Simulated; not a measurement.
# Molecular dynamics of V₁₂CuOs₄

The input (input.yaml):

```yaml
crystal:
  lattice:
    - [5.971229, 0.0, 0.0]
    - [0.0, 5.971229, 0.0]
    - [0.0, 0.0, 5.971229]
  atoms:
    - { symbol: V, position: [0.27387623, 0.25322868, 0.24852921] }
    - { symbol: V, position: [0.75887736, 0.76798954, 0.7505976] }
    - { symbol: V, position: [0.52662993, 0.50216189, 0.49976353] }
    - { symbol: Os, position: [0.00183503, 0.02264925, -0.00077533] }
    - { symbol: V, position: [0.75957279, 0.76750219, 0.24882986] }
    - { symbol: V, position: [0.27437676, 0.25248593, 0.75090491] }
    - { symbol: V, position: [0.00896188, 0.02017415, 0.49973] }
    - { symbol: Os, position: [0.52908091, 0.49562587, -0.00078745] }
    - { symbol: V, position: [0.78603114, 0.27972944, 0.73391221] }
    - { symbol: V, position: [0.25616143, 0.749453, 0.30525364] }
    - { symbol: V, position: [0.02863291, 0.52237113, 0.00038258] }
    - { symbol: Os, position: [0.52537144, 0.01891176, 0.49883728] }
    - { symbol: V, position: [0.25669128, 0.74991458, 0.69540933] }
    - { symbol: V, position: [0.78687642, 0.28061862, 0.26547649] }
    - { symbol: V, position: [0.35081526, -0.15530847, 0.00045362] }
    - { symbol: Os, position: [0.01102259, 0.50439459, 0.50050287] }
    - { symbol: Cu, position: [0.59700075, 0.09057915, 0.00064314] }
basis:
  ecutwfc: 420.0
kpoints:
  mp_grid: { grid: [3, 3, 3] }
hamiltonian:
  xc: pbe
  dispersion: d3bj
scf:
  occupations: { method: fermi_dirac, width: 0.05 }
  lower_state_search: "off"
md:
  timestep: 3
  n_steps: 140
  ensemble: nvt_nose_hoover
  temperature: 1500.0
  initial_velocities: maxwell_boltzmann
  seed: 368022
  nose_hoover: { tau: 200.0, chain_length: 3 }
```

Launched with:

```bash
$ dft run input.yaml --threads 4 --pin off --max-ram 10240MiB --backend cpu --events-out ev --progress --plain --runs-dir out
```

It starts from a relaxed structure.

Output, in part (step lines):

```
md step     0: t =     0.00 fs  T =  1500.0 K  F+E_penalty+E_count = -87122.27928592 eV  E_kin = 3.102240 eV  conserved = -87119.17704595 eV  (10 SCF iters)
[... lines left out ...]
```

The steps, from the saved trajectory:

```json
{"time (fs)": "0", "T (K)": "1500", "potential energy less start (eV)": "0.000", "conserved less start (meV/atom)": "0.00"}
{"time (fs)": "12", "T (K)": "1002", "potential energy less start (eV)": "1.040", "conserved less start (meV/atom)": "0.59"}
{"time (fs)": "24", "T (K)": "469", "potential energy less start (eV)": "2.153", "conserved less start (meV/atom)": "1.03"}
{"time (fs)": "36", "T (K)": "637", "potential energy less start (eV)": "1.805", "conserved less start (meV/atom)": "0.49"}
{"time (fs)": "48", "T (K)": "688", "potential energy less start (eV)": "1.716", "conserved less start (meV/atom)": "0.48"}
{"time (fs)": "60", "T (K)": "581", "potential energy less start (eV)": "1.964", "conserved less start (meV/atom)": "0.89"}
{"time (fs)": "72", "T (K)": "864", "potential energy less start (eV)": "1.401", "conserved less start (meV/atom)": "0.48"}
{"time (fs)": "84", "T (K)": "953", "potential energy less start (eV)": "1.263", "conserved less start (meV/atom)": "0.45"}
{"time (fs)": "96", "T (K)": "704", "potential energy less start (eV)": "1.831", "conserved less start (meV/atom)": "0.78"}
{"time (fs)": "108", "T (K)": "669", "potential energy less start (eV)": "1.944", "conserved less start (meV/atom)": "0.83"}
{"time (fs)": "120", "T (K)": "935", "potential energy less start (eV)": "1.444", "conserved less start (meV/atom)": "0.51"}
{"time (fs)": "132", "T (K)": "989", "potential energy less start (eV)": "1.410", "conserved less start (meV/atom)": "0.61"}
{"time (fs)": "144", "T (K)": "919", "potential energy less start (eV)": "1.631", "conserved less start (meV/atom)": "0.75"}
{"time (fs)": "156", "T (K)": "944", "potential energy less start (eV)": "1.654", "conserved less start (meV/atom)": "0.71"}
{"time (fs)": "168", "T (K)": "993", "potential energy less start (eV)": "1.631", "conserved less start (meV/atom)": "0.64"}
{"time (fs)": "180", "T (K)": "911", "potential energy less start (eV)": "1.879", "conserved less start (meV/atom)": "0.71"}
{"time (fs)": "192", "T (K)": "773", "potential energy less start (eV)": "2.234", "conserved less start (meV/atom)": "0.92"}
{"time (fs)": "204", "T (K)": "908", "potential energy less start (eV)": "2.016", "conserved less start (meV/atom)": "0.85"}
{"time (fs)": "216", "T (K)": "1195", "potential energy less start (eV)": "1.496", "conserved less start (meV/atom)": "0.62"}
{"time (fs)": "228", "T (K)": "1207", "potential energy less start (eV)": "1.553", "conserved less start (meV/atom)": "0.61"}
{"time (fs)": "240", "T (K)": "916", "potential energy less start (eV)": "2.226", "conserved less start (meV/atom)": "0.99"}
{"time (fs)": "252", "T (K)": "880", "potential energy less start (eV)": "2.347", "conserved less start (meV/atom)": "0.87"}
{"time (fs)": "264", "T (K)": "978", "potential energy less start (eV)": "2.194", "conserved less start (meV/atom)": "0.73"}
{"time (fs)": "276", "T (K)": "922", "potential energy less start (eV)": "2.361", "conserved less start (meV/atom)": "0.87"}
{"time (fs)": "288", "T (K)": "927", "potential energy less start (eV)": "2.399", "conserved less start (meV/atom)": "0.90"}
{"time (fs)": "300", "T (K)": "1016", "potential energy less start (eV)": "2.261", "conserved less start (meV/atom)": "0.75"}
{"time (fs)": "312", "T (K)": "972", "potential energy less start (eV)": "2.403", "conserved less start (meV/atom)": "0.90"}
{"time (fs)": "324", "T (K)": "999", "potential energy less start (eV)": "2.396", "conserved less start (meV/atom)": "1.01"}
{"time (fs)": "336", "T (K)": "1212", "potential energy less start (eV)": "2.003", "conserved less start (meV/atom)": "0.71"}
{"time (fs)": "348", "T (K)": "1164", "potential energy less start (eV)": "2.162", "conserved less start (meV/atom)": "0.80"}
{"time (fs)": "360", "T (K)": "959", "potential energy less start (eV)": "2.640", "conserved less start (meV/atom)": "1.10"}
{"time (fs)": "372", "T (K)": "1085", "potential energy less start (eV)": "2.427", "conserved less start (meV/atom)": "0.97"}
{"time (fs)": "384", "T (K)": "1353", "potential energy less start (eV)": "1.930", "conserved less start (meV/atom)": "0.77"}
{"time (fs)": "396", "T (K)": "1382", "potential energy less start (eV)": "1.938", "conserved less start (meV/atom)": "0.87"}
{"time (fs)": "408", "T (K)": "1268", "potential energy less start (eV)": "2.237", "conserved less start (meV/atom)": "0.94"}
{"time (fs)": "420", "T (K)": "1170", "potential energy less start (eV)": "2.499", "conserved less start (meV/atom)": "1.00"}
```

The run went to its last step. The conserved energy stayed within 1.2 meV per atom of its start (net change 1 meV per atom), so the integration is sound. The mean temperature of the second half is 28 % below the set value. A run of 0.42 ps of so small a system gives no equilibrium averages. Limits of this set-up: coarse k mesh, magnetic elements without spin, a small cell, in which the defect meets its images, a typed lattice constant that wasn't relaxed here.

Mean squared displacements from the first frame to the last, about the centre of mass: V 0.14 Å², Os 0.05 Å², Cu 0.08 Å².

Last frame:

```xyz
17
Lattice="5.9712 0.0000 0.0000 0.0000 5.9712 0.0000 0.0000 0.0000 5.9712" Properties=species:S:1:pos:R:3
V 1.790 1.395 1.539
V 4.482 4.388 4.638
V 2.948 3.214 3.099
Os 0.214 0.161 0.017
V 4.510 4.499 1.690
V 1.577 1.840 4.434
V -0.030 0.320 3.039
Os 3.322 2.849 0.241
V 4.543 1.730 4.430
V 1.437 4.572 1.544
V 0.095 3.190 0.005
Os 3.085 0.176 3.109
V 1.018 4.776 3.878
V 4.684 1.664 1.508
V 2.278 -1.343 -0.707
Os -0.002 3.007 2.805
Cu 3.572 0.261 -0.030
```

The run took 19 min on 4 threads of AMD EPYC 7B13 (Zen 3), on a shared host, peak memory 1.4 GiB.
